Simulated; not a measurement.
# C₅HAlF₈O₂: a spread of methods and bases, part 2 of 2

Gaussian basis; the settings change from run to run. Earlier steps stand in the parts before.

## Step 8: CAM-B3LYP/aug-cc-pVDZ

Input file in.yaml:

```yaml
crystal:
  periodic: [false, false, false]
  atoms:
    - {symbol: F, position_ang: [-2.495690, 2.336440, -1.022733]}
    - {symbol: C, position_ang: [-1.554273, 2.145388, -0.121407]}
    - {symbol: F, position_ang: [-2.105223, 2.177397, 1.092829]}
    - {symbol: F, position_ang: [-0.671275, 3.141872, -0.200444]}
    - {symbol: C, position_ang: [-0.837071, 0.800684, -0.328851]}
    - {symbol: C, position_ang: [0.183045, 0.469034, 0.551114]}
    - {symbol: C, position_ang: [0.864117, -0.731476, 0.410091]}
    - {symbol: C, position_ang: [1.985777, -1.042111, 1.415592]}
    - {symbol: F, position_ang: [1.489446, -1.049968, 2.653529]}
    - {symbol: F, position_ang: [2.920853, -0.093153, 1.351774]}
    - {symbol: F, position_ang: [2.544909, -2.209709, 1.172199]}
    - {symbol: O, position_ang: [0.656713, -1.608328, -0.470763]}
    - {symbol: Al, position_ang: [-0.595431, -1.523022, -1.787104]}
    - {symbol: F, position_ang: [-1.739959, -2.667906, -1.525766]}
    - {symbol: F, position_ang: [0.150348, -1.396525, -3.242008]}
    - {symbol: O, position_ang: [-1.244311, 0.103636, -1.296360]}
    - {symbol: H, position_ang: [0.448035, 1.147727, 1.348298]}
basis:
  gaussian: {orbitals: aug-cc-pVDZ}
hamiltonian: {xc: {name: CAM-B3LYP}}
output: {forces: true}
```

Run with:

```bash
$ dft run in.yaml --threads 11 --pin off --events-out ev --progress --plain --max-ram 120832MiB --backend cuda --devices 0, --max-vram 75GiB
```

What it wrote, cut to the lines that bear on the results:

```text
Functional definition: CAM-B3LYP
  name "CAM-B3LYP"
  cite "Yanai, Tew & Handy, Chem. Phys. Lett. 393, 51 (2004) doi:10.1016/j.cplett.2004.06.011"
  cite "Iikura, Tsuneda, Yanai & Hirao, J. Chem. Phys. 115, 3540 (2001) doi:10.1063/1.1383587"
  cite "Becke, Phys. Rev. A 38, 3098 (1988) doi:10.1103/PhysRevA.38.3098"
  cite "Lee, Yang & Parr, Phys. Rev. B 37, 785 (1988) doi:10.1103/PhysRevB.37.785"
  cite "Vosko, Wilk & Nusair, Can. J. Phys. 58, 1200 (1980) doi:10.1139/p80-159"
[...]
  # Exact exchange under (alpha + beta erf(omega r))/r, Becke's under what is left of 1/r.
[...]
3333 factors; their error is unknown
1244 factors; integrals over basis functions are off by at most 4.5e-6 eV
[...]
mean field -37629.13232396 eV, -1382.8451069637 hartree, gradient 1.8e-5 eV, S^2 0.000000; 0 other end points of the search recorded, 0 dependent functions left out
[...]
Atom 7 at     1.985777    -1.042111     1.415592 Å, force    -0.344683     0.063685    -0.332241 eV/Å
Atom 8 at     1.489446    -1.049968     2.653529 Å, force    -0.172525    -0.001601     0.465595 eV/Å
Atom 9 at     2.920853    -0.093153     1.351774 Å, force     0.352743     0.349151    -0.012197 eV/Å
Atom 10 at     2.544909    -2.209709     1.172199 Å, force     0.231102    -0.461761    -0.085219 eV/Å
Atom 11 at     0.656713    -1.608328    -0.470763 Å, force     0.159253    -0.217502     0.013743 eV/Å
Atom 12 at    -0.595431    -1.523022    -1.787104 Å, force     0.035032     0.089289     0.104491 eV/Å
Atom 13 at    -1.739959    -2.667906    -1.525766 Å, force    -0.510788    -0.512117     0.114194 eV/Å
Atom 14 at     0.150348    -1.396525    -3.242008 Å, force     0.331729     0.054591    -0.650620 eV/Å
Atom 15 at    -1.244311     0.103636    -1.296360 Å, force    -0.201816     0.107840    -0.143121 eV/Å
Atom 16 at     0.448035     1.147727     1.348298 Å, force     0.046205     0.118174     0.138627 eV/Å
Dipole moment:     0.196300     0.502094     0.589150 e Å
```

Wall time 2.7 s (1 × H100 with 11 threads of AMD EPYC 7R13, shared host).

Largest force 0.732 eV/Å, dipole 3.84 D.

## Step 9: r2SCANh/ANO-RCC-VTZP

This run has atoms shaken by 0.08 Å, a point charge of 1.00 e beside it, the search for lower states set to full.

Input file in.yaml:

```yaml
crystal:
  periodic: [false, false, false]
  atoms:
    - {symbol: F, position_ang: [-2.561365, 2.384704, -1.034231]}
    - {symbol: C, position_ang: [-1.525718, 2.167405, -0.130978]}
    - {symbol: F, position_ang: [-2.123382, 2.141132, 1.148339]}
    - {symbol: F, position_ang: [-0.701082, 3.161130, -0.070233]}
    - {symbol: C, position_ang: [-0.859092, 0.741353, -0.363422]}
    - {symbol: C, position_ang: [0.189762, 0.511755, 0.524960]}
    - {symbol: C, position_ang: [0.957886, -0.709070, 0.446667]}
    - {symbol: C, position_ang: [2.036835, -1.100620, 1.435580]}
    - {symbol: F, position_ang: [1.500320, -1.088581, 2.696374]}
    - {symbol: F, position_ang: [3.171624, 0.006476, 1.311637]}
    - {symbol: F, position_ang: [2.538189, -2.098368, 1.200483]}
    - {symbol: O, position_ang: [0.715582, -1.694660, -0.544313]}
    - {symbol: Al, position_ang: [-0.589040, -1.445665, -1.807379]}
    - {symbol: F, position_ang: [-1.573034, -2.634363, -1.491144]}
    - {symbol: F, position_ang: [0.183675, -1.407777, -3.144028]}
    - {symbol: O, position_ang: [-1.209122, -0.034729, -1.388322]}
    - {symbol: H, position_ang: [0.489561, 1.175190, 1.338719]}
basis:
  gaussian: {orbitals: ANO-RCC-VTZP, point_charges: [{charge: 1.00, position_ang: [8.026, 0.016, -0.890]}]}
hamiltonian: {xc: {name: r2SCANh}}
scf: {lower_state_search: full}
```

Launched as before.

What it wrote, cut to the lines that bear on the results:

```text
Functional definition: r2SCANh
  name "r2SCANh"
  cite "Bursch, Neugebauer, Ehlert & Grimme, J. Chem. Phys. 156, 134105 (2022) doi:10.1063/5.0086040"
  cite "Furness, Kaplan, Ning, Perdew & Sun, J. Phys. Chem. Lett. 11, 8208 (2020) doi:10.1021/acs.jpclett.0c02405"
  cite "Furness, Kaplan, Ning, Perdew & Sun, J. Phys. Chem. Lett. 11, 9248 (2020) doi:10.1021/acs.jpclett.0c03077"
  parent r2scan
[...]
3593 factors; their error is unknown
[...]
mean field -37665.53389396 eV, -1384.1828399871 hartree, gradient 4.5e-5 eV, S^2 0.000000; 0 other end points of the search recorded, 0 dependent functions left out
reference -37665.53392707 eV, -1384.1828412038 hartree; 66, 66 occupied and 432, 432 virtual orbitals, 3593 factors
Total energy: -37665.53392707 eV, -1384.1828412038 hartree
Relativity: scalar
```

Wall time 4.1 s (1 × H100 with 11 threads of AMD EPYC 7R13, shared host); peak host memory 1.6 GiB.

## Step 10: B3LYP5/ANO-RCC-VTZP

Options: unrestricted orbitals, atoms shaken by 0.15 Å, a grid of angular degree 23.

Input file in.yaml:

```yaml
crystal:
  periodic: [false, false, false]
  atoms:
    - {symbol: F, position_ang: [-2.511880, 2.495725, -0.844724]}
    - {symbol: C, position_ang: [-1.665078, 2.390003, -0.063466]}
    - {symbol: F, position_ang: [-2.142206, 2.232271, 1.066349]}
    - {symbol: F, position_ang: [-0.500729, 2.987619, -0.283731]}
    - {symbol: C, position_ang: [-1.015384, 0.693521, -0.231329]}
    - {symbol: C, position_ang: [0.078983, 0.194870, 0.324941]}
    - {symbol: C, position_ang: [0.703121, -0.557091, 0.541540]}
    - {symbol: C, position_ang: [1.861121, -0.856592, 1.439782]}
    - {symbol: F, position_ang: [1.491487, -0.837133, 2.564661]}
    - {symbol: F, position_ang: [2.853557, -0.099916, 1.171232]}
    - {symbol: F, position_ang: [2.519027, -2.114153, 0.902593]}
    - {symbol: O, position_ang: [0.824056, -1.506629, -0.194526]}
    - {symbol: Al, position_ang: [-0.747699, -1.386736, -1.933761]}
    - {symbol: F, position_ang: [-1.813633, -2.961782, -1.677122]}
    - {symbol: F, position_ang: [0.240893, -1.406168, -3.194310]}
    - {symbol: O, position_ang: [-1.168884, 0.197793, -1.287096]}
    - {symbol: H, position_ang: [0.420982, 1.240496, 1.396448]}
basis:
  gaussian: {orbitals: ANO-RCC-VTZP, final_grid: {core_spheres: 8, valence_spheres: 7, degree: 23}}
magnetization: {spin_polarized: true, initial_magnetization: 0}
hamiltonian: {xc: {name: B3LYP5}}
output: {forces: true}
```

Same command.

What it wrote:

```text
Functional definition: B3LYP5
  name "B3LYP5"
  cite "Stephens, Devlin, Chabalowski & Frisch, J. Phys. Chem. 98, 11623 (1994) doi:10.1021/j100096a001"
  cite "Becke, Phys. Rev. A 38, 3098 (1988) doi:10.1103/PhysRevA.38.3098"
  cite "Lee, Yang & Parr, Phys. Rev. B 37, 785 (1988) doi:10.1103/PhysRevB.37.785"
  cite "Vosko, Wilk & Nusair, Can. J. Phys. 58, 1200 (1980) doi:10.1139/p80-159"
  parameter a0 = 0.2
  parameter ax = 0.72
  parameter ac = 0.81
  exchange = (1 - a0 - ax)*slater_x + ax*b88_x + a0*exact_x
  correlation = (1 - ac)*vwn5_c + ac*lyp_c
3614 factors; their error is unknown
mean field evaluation 1: about -37626.4274 eV, gradient 8.8e1 eV
mean field evaluation 2: about -37442.9035 eV, gradient 2.0e2 eV
mean field evaluation 4: about -37652.8521 eV, gradient 1.4e1 eV
mean field evaluation 8: about -37653.5772 eV, gradient 3.1e-1 eV
mean field evaluation 16: about -37653.6324 eV, gradient 3.0e-3 eV
mean field -37653.63235798 eV, -1383.7454666070 hartree, gradient 2.9e-5 eV, S^2 0.000000; 0 other end points of the search recorded, 0 dependent functions left out
the calculation of the forces begins
reference -37653.63280713 eV, -1383.7454831131 hartree; 66, 66 occupied and 432, 432 virtual orbitals, 3614 factors
Total energy: -37653.63280713 eV, -1383.7454831131 hartree
Relativity: scalar
Atom 0 at    -2.511880     2.495725    -0.844724 Å, force    -7.363467     2.942747    -8.470561 eV/Å
Atom 1 at    -1.665078     2.390003    -0.063466 Å, force     9.518621    -8.984469     2.681555 eV/Å
Atom 2 at    -2.142206     2.232271     1.066349 Å, force    -1.420381     2.416745     6.405398 eV/Å
Atom 3 at    -0.500729     2.987619    -0.283731 Å, force    -0.687766     2.219005     0.556485 eV/Å
Atom 4 at    -1.015384     0.693521    -0.231329 Å, force     1.541783     5.214865     2.377998 eV/Å
Atom 5 at     0.078983     0.194870     0.324941 Å, force   -29.365723    44.468971     0.401972 eV/Å
Atom 6 at     0.703121    -0.557091     0.541540 Å, force    32.535816   -36.148390     9.801032 eV/Å
Atom 7 at     1.861121    -0.856592     1.439782 Å, force     2.701216    -1.851417    -7.641321 eV/Å
Atom 8 at     1.491487    -0.837133     2.564661 Å, force    -1.191825    -1.028185     9.078839 eV/Å
Atom 9 at     2.853557    -0.099916     1.171232 Å, force     2.523546     3.373530     0.378744 eV/Å
Atom 10 at     2.519027    -2.114153     0.902593 Å, force    -1.075439     0.896155     3.095367 eV/Å
Atom 11 at     0.824056    -1.506629    -0.194526 Å, force    -3.876702    -7.394219    -8.743748 eV/Å
Atom 12 at    -0.747699    -1.386736    -1.933761 Å, force    -0.385687    -4.535841     2.879595 eV/Å
Atom 13 at    -1.813633    -2.961782    -1.677122 Å, force     1.858518     3.616211    -0.509600 eV/Å
Atom 14 at     0.240893    -1.406168    -3.194310 Å, force     0.482113     0.270062    -1.341822 eV/Å
Atom 15 at    -1.168884     0.197793    -1.287096 Å, force    -4.738310    -3.481189    -8.900462 eV/Å
Atom 16 at     0.420982     1.240496     1.396448 Å, force    -1.056316    -1.994580    -2.049469 eV/Å
Dipole moment:    -0.847488     1.516873     0.300061 e Å
```

Wall time 6.5 s (1 × H100 with 11 threads of AMD EPYC 7R13, shared host); peak host memory 2.2 GiB.

Largest force 53.292 eV/Å, dipole 8.47 D, ⟨S²⟩ 0.000.

## Step 11: All runs side by side

| level | charge | multiplicity | geometry | functions | energy (eV) | time |
| --- | --- | --- | --- | --- | --- | --- |
| revPBE0/6-31G | 0 | 1 | shaken | 150 | -37606.800 | 1.8 s |
| wB97X/6-31G* | 0 | 1 | shaken | 246 | -37614.015 | 3 s |
| B3LYP5/def2-SVPD | 0 | 1 | relaxed | 362 | -37596.765 | 2.2 s |
| r2SCAN50/def2-mTZVP | 0 | 1 | relaxed | 320 | -37623.886 | 1.6 s |
| PBE0/STO-3G | 0 | 1 | shaken | 85 | -37079.125 | 0.8 s |
| wPBEh/def2-mTZVP | 0 | 1 | relaxed | 320 | -37615.629 | 2 s |
| CAM-B3LYP/aug-cc-pVDZ | 0 | 1 | relaxed | 381 | -37629.133 | 2.7 s |
| r2SCANh/ANO-RCC-VTZP | 0 | 1 | shaken, point charge | 498 | -37665.534 | 4.1 s |
| B3LYP5/ANO-RCC-VTZP | 0 | 1 | shaken | 498 | -37653.633 | 6.5 s |

## Step 12: Outcome

The summary covers parts 1 to 2.

```
                                         quantity                       value
                                             runs                           9
                                         quickest          PBE0/STO-3G, 0.8 s
                                          slowest  B3LYP5/ANO-RCC-VTZP, 6.5 s
spread of total energies, same state and geometry                     32.4 eV
                  dipole, same state and geometry              3.75 to 3.90 D
```

In words: Run time spans a factor of 8, from PBE0/STO-3G to B3LYP5/ANO-RCC-VTZP. The jobs differ in tasks and options as well as level. At the PBE0-D4/def2-TZVP geometry and in the same state, runs without warnings or point charges leave forces up to 0.98 eV/Å (B3LYP5/def2-SVPD), against 53.3 eV/Å where the atoms were moved. At that geometry and state the dipole changes by 4 % between the lowest and highest value.
